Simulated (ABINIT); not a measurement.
# RuRh (P-6m2) in ABINIT: single point with PBEsol

Aim: the single point of RuRh with PBEsol.

All numbers are computed with ABINIT 10.8.3 (patched build); they aren't measurements. Logs are shortened: lines on timing, memory, paths and dates and some standing lists are left out, and cuts for length are marked. The log counts tension as positive stress, the text compression.

**1. The undisturbed crystal**

The structure is hexagonal, space group P-6m2 (No. 187). The conventional cell has a = 2.709 Å, b = 2.709 Å, c = 4.298 Å, α = 90.00°, β = 90.00°, γ = 120.00°. Rh (site symmetry -6m2) is surrounded by 6 Ru at 2.66 Å and 6 Rh at 2.71 Å. Around Ru (site symmetry -6m2) lie 6 Rh at 2.66 Å and 6 Ru at 2.71 Å.

The cell comes from a database or a generator and needn't be the stable form of this composition.

**2. Single point, PBEsol (atoms moved at random, drawn with an rms of 0.05 Å)**

The input, run.abi:

```
# Pseudopotentials
pp_dirpath "./"
pseudos "Rh.upf, Ru.upf"

# Structure
acell 3*1.0
rprim
     5.1200523478     0.0000000000     0.0000000000
    -2.5600261740     4.4340954020     0.0000000000
     0.0000000000     0.0000000000     8.1227384918
ntypat 2
znucl 45 44
natom 2
typat 1 2
xred
     0.6455620000     0.3491140000    -0.0047770000
     0.0049110000    -0.0011170000     0.5003260000
chkprim 0
chksymtnons 0
tolsym 1.0e-6

# Plane-wave basis
ecut 44.0

# k points
kptopt 1
ngkpt 11 11 6
nshiftk 1
shiftk 0.0 0.0 0.0

# Exchange and correlation
ixc -116133

# Bands and occupations
nband 21
occopt 3
tsmear 0.00183747

# SCF cycle
nstep 100
tolvrs 1.0e-10

# Output
iomode 3
prtwf 0
prtden 0
prteig 0
prtebands 0
```

Potentials or basis: PseudoDojo NC SR PBEsol v0.4.1 standard.

Command:

```bash
> abinit run.abi > log 2>&1
```

run.abo:

```text
.Version 10.8.3 of ABINIT
 Symmetries : space group P1 (#  1); Bravais aP (primitive triclinic)
================================================================================
 Values of the parameters that define the memory need of the present run
     intxc =       0    ionmov =       0      iscf =       7    lmnmax =       6
     lnmax =       6     mgfft =      50  mpssoang =       3    mqgrid =    3001
     natom =       2  nloc_mem =       1    nspden =       1   nspinor =       1
    nsppol =       1      nsym =       1    n1xccc =    2501    ntypat =       2
    occopt =       3   xclevel =       2
       mpw =        2595          nfft =       51200          nkpt =         364
================================================================================
================================================================================

--------------------------------------------------------------------------------
------------- Echo of variables that govern the present computation ------------
--------------------------------------------------------------------------------
 -outvars: echo values of preprocessed input variables --------
            acell      1.0000000000E+00  1.0000000000E+00  1.0000000000E+00 Bohr
              amu      1.02905500E+02  1.01070000E+02
          chkprim           0
      chksymtnons           0
             ecut      4.40000000E+01 Hartree
                       outvar_i_n : Printing only first  50 k-points.
              ixc     -116133
                       outvar_i_n : Printing only first  50 k-points.
         kptrlatt       11    0    0      0   11    0      0    0    6
          kptrlen      4.87364310E+01
            natom           2
            nband          21
            ngfft          32      32      50
             nkpt         364
            nstep         100
             nsym           1
           ntypat           2
                       prtocc : prtvol=0, do not print more k-points.
           occopt           3
           prtden           0
        prtebands           0
           prteig           0
            prtwf           0
            rprim      5.1200523478E+00  0.0000000000E+00  0.0000000000E+00
                      -2.5600261740E+00  4.4340954020E+00  0.0000000000E+00
                       0.0000000000E+00  0.0000000000E+00  8.1227384918E+00
          spgroup           1
           tolsym      1.00000000E-06
           tolvrs      1.00000000E-10
           tsmear      1.83747000E-03 Hartree
            typat      1  2
                       outvars : Printing only first  50 k-points.
           xangst      1.2761480211E+00  8.1916885254E-01 -2.0533304400E-02
                       1.4819145448E-02 -2.6209536377E-03  2.1505853165E+00
            xcart      2.4115702560E+00  1.5480047822E+00 -3.8802321775E-02
                       2.8004126316E-02 -4.9528845640E-03  4.0640172586E+00
             xred      6.4556200000E-01  3.4911400000E-01 -4.7770000000E-03
                       4.9110000000E-03 -1.1170000000E-03  5.0032600000E-01
            znucl       45.00000   44.00000

================================================================================

 chkinp: Checking input parameters for consistency.

================================================================================
== DATASET  1 ==================================================================

--- !DatasetInfo
iteration_state: {dtset: 1, }
dimensions: {natom: 2, nkpt: 364, mband: 21, nsppol: 1, nspinor: 1, nspden: 1, mpw: 2595, }
cutoff_energies: {ecut:  44.0, pawecutdg:  -1.0, }
electrons: {nelect:   3.30000000E+01, charge:   0.00000000E+00, occopt:   3.00000000E+00, tsmear:   1.83747000E-03, }
meta: {optdriver: 0, ionmov: 0, optcell: 0, iscf: 7, paral_kgb: 0, }
...

 Real(R)+Recip(G) space primitive vectors, cartesian coordinates (Bohr,Bohr^-1):
 R(1)=  5.1200523  0.0000000  0.0000000  G(1)=  0.1953105  0.1127626  0.0000000
 R(2)= -2.5600262  4.4340954  0.0000000  G(2)=  0.0000000  0.2255251  0.0000000
 R(3)=  0.0000000  0.0000000  8.1227385  G(3)=  0.0000000  0.0000000  0.1231112
 Unit cell volume ucvol=  1.8440891E+02 bohr^3
 Angles (23,13,12)=  9.00000000E+01  9.00000000E+01  1.20000000E+02 degrees

 getcut: wavevector=  0.0000  0.0000  0.0000  ngfft=  32  32  50
         ecut(hartree)=     44.000   => boxcut(ratio)=   2.06147

--- Pseudopotential description ------------------------------------------------
- pspini: atom type   1  psp file is ./Rh.upf
12 -116133 2 -1 1568                          pspcod,pspxc,lmax,lloc,mmax
     nproj     2     2     2

- pspini: atom type   2  psp file is ./Ru.upf
12 -116133 2 -1 1584                          pspcod,pspxc,lmax,lloc,mmax
     nproj     2     2     2

   1.37794493E+03                                ecore*ucvol(ha*bohr**3)
--------------------------------------------------------------------------------

================================================================================

--- !BeginCycle
iteration_state: {dtset: 1, }
solver: {iscf: 7, nstep: 100, nline: 4, wfoptalg: 0, }
tolerances: {tolvrs: 1.00E-10, }
...

     iter   Etot(hartree)      deltaE(h)  residm     vres2
 ETOT  1  -218.03543088265    -2.180E+02 4.091E-01 2.953E+02
 ETOT  2  -218.01064142251     2.479E-02 3.616E-02 1.726E+03
 ETOT  3  -217.91011447640     1.005E-01 1.832E-02 3.040E+03
 ETOT  4  -218.23748781801    -3.274E-01 1.582E-02 2.111E-01
 ETOT  5  -218.23747063651     1.718E-05 6.616E-03 5.773E-01
 ETOT  6  -218.23752872530    -5.809E-05 7.146E-03 1.053E-02
 ETOT  7  -218.23752983369    -1.108E-06 5.367E-03 3.771E-04
 ETOT  8  -218.23752986089    -2.720E-08 2.153E-03 5.348E-05
 ETOT  9  -218.23752986624    -5.347E-09 1.661E-03 2.188E-06
 ETOT 10  -218.23752986644    -2.003E-10 1.085E-03 5.603E-08
 ETOT 11  -218.23752986644    -4.093E-12 1.087E-03 1.792E-09
 ETOT 12  -218.23752986644    -7.674E-13 1.300E-03 4.098E-12

 At SCF step   12       vres2   =  4.10E-12 < tolvrs=  1.00E-10 =>converged.

 Cartesian components of stress tensor (hartree/bohr^3)
  sigma(1 1)=  1.92943101E-04  sigma(3 2)=  3.99866239E-06
  sigma(2 2)=  1.65719846E-04  sigma(3 1)= -1.05793788E-05
  sigma(3 3)=  1.40970149E-04  sigma(2 1)= -3.27797623E-05

--- !ResultsGS
iteration_state: {dtset: 1, }
comment   : Summary of ground state results
lattice_vectors:
- [  5.1200523,   0.0000000,   0.0000000, ]
- [ -2.5600262,   4.4340954,   0.0000000, ]
- [  0.0000000,   0.0000000,   8.1227385, ]
lattice_lengths: [   5.12005,    5.12005,    8.12274, ]
lattice_angles: [ 90.000,  90.000, 120.000, ] # degrees, (23, 13, 12)
lattice_volume:   1.8440891E+02
convergence: {deltae: -7.674E-13, res2:  4.098E-12, residm:  1.300E-03, diffor: null, }
etotal    :  -2.18237530E+02
entropy   :   0.00000000E+00
fermie    :   6.26325755E-01
cartesian_stress_tensor: # hartree/bohr^3
- [  1.92943101E-04,  -3.27797623E-05,  -1.05793788E-05, ]
- [ -3.27797623E-05,   1.65719846E-04,   3.99866239E-06, ]
- [ -1.05793788E-05,   3.99866239E-06,   1.40970149E-04, ]
pressure_GPa:  -4.8999E+00
xred      :
- [  6.4556E-01,   3.4911E-01,  -4.7770E-03, Rh]
- [  4.9110E-03,  -1.1170E-03,   5.0033E-01, Ru]
cartesian_forces: # hartree/bohr
- [  1.15336442E-02,  -5.02458587E-03,   4.59446487E-03, ]
- [ -1.15336442E-02,   5.02458587E-03,  -4.59446487E-03, ]
force_length_stats: {min:   1.33933012E-02, max:   1.33933012E-02, mean:   1.33933012E-02, }
...

 Integrated electronic density in atomic spheres:
 ------------------------------------------------
 Atom  Sphere_radius  Integrated_density
    1        2.00000         14.05655153
    2        2.00000         12.84903607
================================================================================

 ----iterations are completed or convergence reached----

 Mean square residual over all n,k,spin=   12.031E-07; max=  12.996E-04
 reduced coordinates (array xred) for    2 atoms
       0.645562000000      0.349114000000     -0.004777000000
       0.004911000000     -0.001117000000      0.500326000000
 rms dE/dt=  5.0212E-02; max dE/dt=  5.9053E-02; dE/dt below (all hartree)
    1      -0.059052891094      0.051805994557     -0.037320249747
    2       0.059052832649     -0.051805853530      0.037319023620

 cartesian coordinates (angstrom) at end:
    1      1.27614802112246     0.81916885253952    -0.02053330439970
    2      0.01481914544784    -0.00262095363774     2.15058531653420

 cartesian forces (hartree/bohr) at end:
    1      0.01153364416222    -0.00502458587083     0.00459446487425
    2     -0.01153364416222     0.00502458587083    -0.00459446487425
 frms,max,avg= 7.7326261E-03 1.1533644E-02   5.707E-09 -1.261E-08  7.547E-08 h/b

 cartesian forces (eV/Angstrom) at end:
    1      0.59308382876001    -0.25837459386552     0.23625688294135
    2     -0.59308382876001     0.25837459386552    -0.23625688294135
 frms,max,avg= 3.9762762E-01 5.9308383E-01   2.935E-07 -6.483E-07  3.881E-06 e/A
 length scales=  1.000000000000  1.000000000000  1.000000000000 bohr
              =  0.529177210544  0.529177210544  0.529177210544 angstroms
 Fermi (or HOMO) energy (hartree) =   0.62633   Average Vxc (hartree)=  -0.53856
 Eigenvalues (hartree) for nkpt= 364  k points:
 kpt#   1, nband= 21, wtk=  0.00138, kpt=  0.0000  0.0000  0.0000 (reduced coord)
  -2.27859   -2.05891   -1.10371   -1.08814   -1.08668   -0.95708   -0.94110   -0.94039
   0.32350    0.39142    0.51118    0.51196    0.52065    0.54366    0.54586    0.54980
   0.56535    0.63800    0.65852    0.65935    0.97261
      occupation numbers for kpt#   1
   2.00000    2.00000    2.00000    2.00000    2.00000    2.00000    2.00000    2.00000
   2.00000    2.00000    2.00000    2.00000    2.00000    2.00000    2.00000    2.00000
   2.00000    0.00347    0.00000    0.00000    0.00000
 prteigrs : prtvol=0 or 1, do not print more k-points.

--- !EnergyTerms
iteration_state     : {dtset: 1, }
comment             : Components of total free energy in Hartree
kinetic             :  7.12378979468927E+01
hartree             :  3.30945399156039E+01
xc                  : -3.57711939732941E+01
Ewald energy        : -1.74061229628571E+02
psp_core            :  7.47222522722461E+00
local_psp           : -1.34848662488880E+02
non_local_psp       :  1.46394544368866E+01
internal            : -2.18236968564138E+02
'-kT*entropy'       : -5.61302303279528E-04
total_energy        : -2.18237529866441E+02
total_energy_eV     : -5.93854571856454E+03
band_energy         : -1.24443620342649E+01
...

 Cartesian components of stress tensor (hartree/bohr^3)
  sigma(1 1)=  1.92943101E-04  sigma(3 2)=  3.99866239E-06
  sigma(2 2)=  1.65719846E-04  sigma(3 1)= -1.05793788E-05
  sigma(3 3)=  1.40970149E-04  sigma(2 1)= -3.27797623E-05

-Cartesian components of stress tensor (GPa)         [Pressure= -4.8999E+00 GPa]
- sigma(1 1)=  5.67658200E+00  sigma(3 2)=  1.17644709E-01
- sigma(2 2)=  4.87564619E+00  sigma(3 1)= -3.11256071E-01
- sigma(3 3)=  4.14748499E+00  sigma(2 1)= -9.64413903E-01

== END DATASET(S) ==============================================================
================================================================================

 -outvars: echo values of variables after computation  --------
            acell      1.0000000000E+00  1.0000000000E+00  1.0000000000E+00 Bohr
           etotal     -2.1823752987E+02
            fcart      1.1533644162E-02 -5.0245858708E-03  4.5944648742E-03
                      -1.1533644162E-02  5.0245858708E-03 -4.5944648742E-03
            rprim      5.1200523478E+00  0.0000000000E+00  0.0000000000E+00
                      -2.5600261740E+00  4.4340954020E+00  0.0000000000E+00
                       0.0000000000E+00  0.0000000000E+00  8.1227384918E+00
           strten      1.9294310058E-04  1.6571984569E-04  1.4097014935E-04
                       3.9986623913E-06 -1.0579378827E-05 -3.2779762312E-05
           xangst      1.2761480211E+00  8.1916885254E-01 -2.0533304400E-02
                       1.4819145448E-02 -2.6209536377E-03  2.1505853165E+00
             xred      6.4556200000E-01  3.4911400000E-01 -4.7770000000E-03
                       4.9110000000E-03 -1.1170000000E-03  5.0032600000E-01
 Calculation completed.
```

It took 12 min on 1 thread of Arm Neoverse V1, shared host; peak memory 0.35 GiB.

Results:

```
Free energy                                           : -5938.5457 eV
Pressure                                              : -4.9 GPa
Largest force                                         : 0.689 eV/Å
Band gap on the k mesh                                : none (metal or under the smearing width)
Valence electrons inside the program's atomic spheres : Rh 14.06; Ru 12.85
```

Forces in eV/Å, atoms in the order of the input:
```
Rh   0.593 -0.258  0.236
Ru  -0.593  0.258 -0.236
```

Stress tensor (GPa, compression positive):
```
-5.68  0.96  0.31
 0.96 -4.88 -0.12
 0.31 -0.12 -4.15
```
